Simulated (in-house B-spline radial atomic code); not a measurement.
# U⁸⁺: binding energies from hole states

Aim: binding energies of the shells of U⁸⁺, from runs with electrons taken out, set against the orbital energies of the parent.

Program: in-house B-spline radial atomic code version 1. Level of theory: Dirac-Hartree-Fock, average of configuration, Fermi nucleus, basis-set limit. These are calculated values, not measurements, unless marked.

## Step 1: Starting point

| Quantity | Value |
| --- | --- |
| element | uranium (Z = 92) |
| charge | +8 |
| electrons | 84 |
| configuration | [Xe] 4f14 5d10 6s2 6p4 |
| Hamiltonian | Dirac-Coulomb |
| nucleus | Fermi, rms radius 5.857 fm |

Outer shells as boxes (Hund's rule):

[Xe] 4f14 5d10 6s2 6p4
```
[Xe] core
4f [↑↓][↑↓][↑↓][↑↓][↑↓][↑↓][↑↓]
5d [↑↓][↑↓][↑↓][↑↓][↑↓]
6s [↑↓]
6p [↑↓][↑ ][↑ ]
```

The boxes draw the filling by Hund's rule, which heavy ions in jj coupling don't follow; these runs average over all states of the configuration.

Settings, as recorded:

```ini
Z = 92
electrons = 84.0
configuration = [Xe] 4f14 5d10 6s2 6p4
hamiltonian = dirac
method = hf
spin_polarised = False
nucleus = fermi
rms_radius = 5.8571
mass_number = 238
atomic_mass = 238.050786936
speed_of_light = 137.035999084
```

From the earlier run of the reference: total energy -28038.722876 hartree. Levels, eight at most:

| orbital | occupation | energy (eV) | <r> (bohr) |
| --- | --- | --- | --- |
| 5s1/2 | 2 | -450.89 | 0.6690 |
| 5p1/2 | 2 | -383.17 | 0.6961 |
| 5p3/2 | 4 | -327.00 | 0.7685 |
| 5d3/2 | 4 | -223.24 | 0.8509 |
| 5d5/2 | 6 | -214.55 | 0.8761 |
| 6s1/2 | 2 | -152.15 | 1.380 |
| 6p1/2 | 1.33333 | -129.23 | 1.479 |
| 6p3/2 | 2.66667 | -116.19 | 1.618 |

## Step 2: The 1s hole

Changes to the settings of step 1:

```diff
@@ -1,4 +1,4 @@
 Z = 92
-electrons = 84.0
-configuration = [Xe] 4f14 5d10 6s2 6p4
+electrons = 83.0
+configuration = 1s1 2s2 2p6 3s2 3p6 3d10 4s2 4p6 4d10 4f14 5s2 5p6 5d10 6s2 6p4
 hamiltonian = dirac
```

The program writes no log. Results of the run, from its result record (rounded, main fields):

```text
status: converged
scf [iteration, energy, orbital gradient]:
  - [1, -23734.5234293, 1.48]
  - [2, -23754.6805957, 0.538]
  - [3, -23758.9911863, 0.157]
  - [4, -23759.2729281, 0.0505]
  - [5, -23759.2999986, 0.0149]
  - [6, -23759.3034533, 0.00343]
  - [7, -23759.3035275, 0.000332]
  - [8, -23759.3035286, 2.08e-05]
  - [9, -23759.3035287, 9.98e-07]
  - [10, -23759.3035287, 1.01e-07]
energy [hartree]: {"total": -23759.3035286, "kinetic": 28507.9631874, "nuclear": -61528.7169834, "coulomb": 9650.188671, "exact_exchange": -388.738403622}
breit [hartree]: {"gaunt": 22.50716, "retardation": -2.995156, "frequency_dependence": -0.554296}
qed [hartree]: {"self_energy": 21.341, "uehling": -5.1354, "wichmann_kroll": 0.2734058}
total_with_corrections [hartree]: -23723.833422
orbitals [hartree, bohr; first row names the columns]:
  - ["name", "occ", "eps", "<r>"]
  - ["1s1/2", 1.0, -4346.2027, 0.013633]
  - ["2s1/2", 2.0, -827.21902, 0.056025]
  - ["2p1/2", 2.0, -802.58658, 0.0452]
  - ["2p3/2", 4.0, -656.19054, 0.055412]
  - ["3s1/2", 2.0, -216.71989, 0.14552]
  - ["3p1/2", 2.0, -204.2024, 0.13631]
  - ["3p3/2", 4.0, -170.03948, 0.15458]
  - ["3d3/2", 4.0, -148.63563, 0.13327]
  - ["3d5/2", 6.0, -141.68871, 0.13872]
  - ["4s1/2", 2.0, -60.960435, 0.31573]
  - ["4p1/2", 2.0, -55.027891, 0.31315]
  - ["4p3/2", 4.0, -45.951826, 0.34798]
  - ["4d3/2", 4.0, -36.002223, 0.34415]
  - ["4d5/2", 6.0, -34.299533, 0.35483]
  - ["4f5/2", 6.0, -21.081814, 0.34355]
  - ["4f7/2", 8.0, -20.639309, 0.34879]
  - ["5s1/2", 2.0, -17.905119, 0.65666]
  - ["5p1/2", 2.0, -15.422036, 0.68005]
  - ["5p3/2", 4.0, -13.216827, 0.75081]
  - ["5d3/2", 4.0, -9.2803467, 0.82516]
  - ["5d5/2", 6.0, -8.929894, 0.84962]
  - ["6s1/2", 2.0, -6.3504417, 1.334]
  - ["6p1/2", 1.3333, -5.4786506, 1.4193]
  - ["6p3/2", 2.6667, -4.9411491, 1.5502]
sum_r [bohr^k]: {"-1": 668.8813, "1": 36.76116, "2": 31.33783}
energy_minus_base [hartree]: 4279.41935
energy_minus_base_with_corrections [hartree]: 4252.37193
```

Run time: 1.1 s. Hardware: 1 thread, shared host.

energy_minus_base is the energy less that of the reference run.

## Step 3: The 2s hole

Changes to the settings of step 2:

```diff
@@ -2,3 +2,3 @@
 electrons = 83.0
-configuration = 1s1 2s2 2p6 3s2 3p6 3d10 4s2 4p6 4d10 4f14 5s2 5p6 5d10 6s2 6p4
+configuration = 1s2 2s1 2p6 3s2 3p6 3d10 4s2 4p6 4d10 4f14 5s2 5p6 5d10 6s2 6p4
 hamiltonian = dirac
```

Results of the run:

```text
status: converged
scf [iteration, energy, orbital gradient]:
  - [1, -27206.4524202, 1.48]
  - [2, -27226.3622737, 0.526]
  - [3, -27230.3888275, 0.156]
  - [4, -27230.6598812, 0.0513]
  - [5, -27230.687178, 0.0147]
  - [6, -27230.690429, 0.00375]
  - [7, -27230.6905247, 0.000336]
  - [8, -27230.690526, 2.41e-05]
  - [9, -27230.690526, 1.51e-06]
  - [10, -27230.690526, 6.26e-08]
energy [hartree]: {"total": -27230.690526, "kinetic": 33039.2277805, "nuclear": -69640.3849655, "coulomb": 9805.00034752, "exact_exchange": -434.533688464}
breit [hartree]: {"gaunt": 39.65804, "retardation": -4.210805, "frequency_dependence": -1.041236}
qed [hartree]: {"self_energy": 31.83297, "uehling": -7.921802, "wichmann_kroll": 0.4233138}
total_with_corrections [hartree]: -27171.914817
orbitals [hartree, bohr; first row names the columns]:
  - ["name", "occ", "eps", "<r>"]
  - ["1s1/2", 2.0, -4300.0483, 0.013658]
  - ["2s1/2", 1.0, -822.00263, 0.056499]
  - ["2p1/2", 2.0, -792.07105, 0.045636]
  - ["2p3/2", 4.0, -649.88199, 0.055777]
  - ["3s1/2", 2.0, -215.37751, 0.14603]
  - ["3p1/2", 2.0, -202.54736, 0.13711]
  - ["3p3/2", 4.0, -169.10882, 0.15518]
  - ["3d3/2", 4.0, -148.42974, 0.13358]
  - ["3d5/2", 6.0, -141.5711, 0.13897]
  - ["4s1/2", 2.0, -60.648227, 0.31679]
  - ["4p1/2", 2.0, -54.641293, 0.31461]
  - ["4p3/2", 4.0, -45.74547, 0.34908]
  - ["4d3/2", 4.0, -35.974854, 0.3446]
  - ["4d5/2", 6.0, -34.294527, 0.35515]
  - ["4f5/2", 6.0, -21.172081, 0.34305]
  - ["4f7/2", 8.0, -20.727794, 0.34828]
  - ["5s1/2", 2.0, -17.837894, 0.65858]
  - ["5p1/2", 2.0, -15.341466, 0.68276]
  - ["5p3/2", 4.0, -13.178312, 0.75268]
  - ["5d3/2", 4.0, -9.2846763, 0.82555]
  - ["5d5/2", 6.0, -8.938261, 0.8497]
  - ["6s1/2", 2.0, -6.3343815, 1.3372]
  - ["6p1/2", 1.3333, -5.4599054, 1.424]
  - ["6p3/2", 2.6667, -4.9323097, 1.5532]
sum_r [bohr^k]: {"-1": 757.0998, "1": 36.77496, "2": 31.43587}
energy_minus_base [hartree]: 808.03235
energy_minus_base_with_corrections [hartree]: 804.290536
```

Run time: 1.1 s. Hardware: 1 thread, shared host.

## Step 4: The 2p1/2 hole

In configurations, a minus sign after the shell means j = l − 1/2 and a plus sign j = l + 1/2; the count of electrons follows.

Settings, as recorded:

```ini
Z = 92
electrons = 83.0
configuration = 1s2 2s2 2p-1 2p+4 3s2 3p6 3d10 4s2 4p6 4d10 4f14 5s2 5p6 5d10 6s2 6p4
hamiltonian = dirac
method = hf
spin_polarised = False
nucleus = fermi
rms_radius = 5.8571
mass_number = 238
atomic_mass = 238.050786936
speed_of_light = 137.035999084
```

Results of the run:

```text
status: converged
scf [iteration, energy, orbital gradient]:
  - [1, -27236.4244205, 1.73]
  - [2, -27256.2746484, 0.528]
  - [3, -27260.3699486, 0.156]
  - [4, -27260.6435408, 0.0513]
  - [5, -27260.6707776, 0.0148]
  - [6, -27260.6740863, 0.00356]
  - [7, -27260.6741683, 0.000315]
  - [8, -27260.6741694, 2.02e-05]
  - [9, -27260.6741694, 2.17e-06]
  - [10, -27260.6741694, 1.04e-07]
energy [hartree]: {"total": -27260.6741694, "kinetic": 33087.8700596, "nuclear": -69693.2850304, "coulomb": 9780.27211759, "exact_exchange": -435.531316201}
breit [hartree]: {"gaunt": 38.02683, "retardation": -4.033854, "frequency_dependence": -1.018524}
qed [hartree]: {"self_energy": 33.70337, "uehling": -8.378999, "wichmann_kroll": 0.4454283}
total_with_corrections [hartree]: -27201.8915196
orbitals [hartree, bohr; first row names the columns]:
  - ["name", "occ", "eps", "<r>"]
  - ["1s1/2", 2.0, -4305.1179, 0.013647]
  - ["2s1/2", 2.0, -821.84177, 0.056305]
  - ["2p1/2", 1.0, -795.77033, 0.045785]
  - ["2p3/2", 4.0, -652.25467, 0.055682]
  - ["3s1/2", 2.0, -215.82842, 0.14595]
  - ["3p1/2", 2.0, -202.46661, 0.13696]
  - ["3p3/2", 4.0, -169.3837, 0.15501]
  - ["3d3/2", 4.0, -148.363, 0.13359]
  - ["3d5/2", 6.0, -141.718, 0.13882]
  - ["4s1/2", 2.0, -60.748637, 0.31648]
  - ["4p1/2", 2.0, -54.624831, 0.31458]
  - ["4p3/2", 4.0, -45.80655, 0.34877]
  - ["4d3/2", 4.0, -35.955207, 0.34464]
  - ["4d5/2", 6.0, -34.323515, 0.35491]
  - ["4f5/2", 6.0, -21.150553, 0.34317]
  - ["4f7/2", 8.0, -20.708142, 0.34839]
  - ["5s1/2", 2.0, -17.860081, 0.658]
  - ["5p1/2", 2.0, -15.335107, 0.68283]
  - ["5p3/2", 4.0, -13.190544, 0.75212]
  - ["5d3/2", 4.0, -9.2784475, 0.8258]
  - ["5d5/2", 6.0, -8.9420891, 0.84928]
  - ["6s1/2", 2.0, -6.3397483, 1.3362]
  - ["6p1/2", 1.3333, -5.4585309, 1.4243]
  - ["6p3/2", 2.6667, -4.9350911, 1.5523]
sum_r [bohr^k]: {"-1": 757.684, "1": 36.77274, "2": 31.41441}
energy_minus_base [hartree]: 778.048707
energy_minus_base_with_corrections [hartree]: 774.313834
```

It took 1.1 s on 1 thread, shared host.

## Step 5: The 2p3/2 hole

Settings, as recorded:

```ini
Z = 92
electrons = 83.0
configuration = 1s2 2s2 2p-2 2p+3 3s2 3p6 3d10 4s2 4p6 4d10 4f14 5s2 5p6 5d10 6s2 6p4
hamiltonian = dirac
method = hf
spin_polarised = False
nucleus = fermi
rms_radius = 5.8571
mass_number = 238
atomic_mass = 238.050786936
speed_of_light = 137.035999084
```

Results of the run:

```text
status: converged
scf [iteration, energy, orbital gradient]:
  - [1, -27377.0421136, 1.48]
  - [2, -27396.917375, 0.526]
  - [3, -27400.945899, 0.156]
  - [4, -27401.216969, 0.0513]
  - [5, -27401.2442384, 0.0147]
  - [6, -27401.2474934, 0.00371]
  - [7, -27401.2475866, 0.000332]
  - [8, -27401.2475878, 2.19e-05]
  - [9, -27401.2475878, 1.88e-06]
  - [10, -27401.2475878, 1.6e-07]
energy [hartree]: {"total": -27401.2475878, "kinetic": 33622.9796422, "nuclear": -70391.6221026, "coulomb": 9806.24868315, "exact_exchange": -438.853810626}
breit [hartree]: {"gaunt": 39.49044, "retardation": -4.030854, "frequency_dependence": -0.8011477}
qed [hartree]: {"self_energy": 33.69415, "uehling": -8.455859, "wichmann_kroll": 0.4502656}
total_with_corrections [hartree]: -27340.8630728
orbitals [hartree, bohr; first row names the columns]:
  - ["name", "occ", "eps", "<r>"]
  - ["1s1/2", 2.0, -4299.5845, 0.013653]
  - ["2s1/2", 2.0, -820.44221, 0.056357]
  - ["2p1/2", 2.0, -793.0363, 0.04564]
  - ["2p3/2", 3.0, -651.10678, 0.055985]
  - ["3s1/2", 2.0, -215.61356, 0.14605]
  - ["3p1/2", 2.0, -202.59907, 0.13708]
  - ["3p3/2", 4.0, -169.0199, 0.15506]
  - ["3d3/2", 4.0, -148.49695, 0.13353]
  - ["3d5/2", 6.0, -141.4763, 0.13903]
  - ["4s1/2", 2.0, -60.700971, 0.31666]
  - ["4p1/2", 2.0, -54.653738, 0.31457]
  - ["4p3/2", 4.0, -45.726968, 0.34913]
  - ["4d3/2", 4.0, -35.991987, 0.3445]
  - ["4d5/2", 6.0, -34.276768, 0.35526]
  - ["4f5/2", 6.0, -21.172995, 0.34304]
  - ["4f7/2", 8.0, -20.72728, 0.3483]
  - ["5s1/2", 2.0, -17.85068, 0.65829]
  - ["5p1/2", 2.0, -15.344491, 0.68267]
  - ["5p3/2", 4.0, -13.173915, 0.75286]
  - ["5d3/2", 4.0, -9.2881931, 0.82532]
  - ["5d5/2", 6.0, -8.9347058, 0.84994]
  - ["6s1/2", 2.0, -6.3377198, 1.3366]
  - ["6p1/2", 1.3333, -5.4605193, 1.4239]
  - ["6p3/2", 2.6667, -4.9315355, 1.5534]
sum_r [bohr^k]: {"-1": 765.2756, "1": 36.77564, "2": 31.43568}
energy_minus_base [hartree]: 637.475289
energy_minus_base_with_corrections [hartree]: 635.34228
```

Wall time 1.1 s (1 thread, shared host).

(Continued in part 2 of 2.)
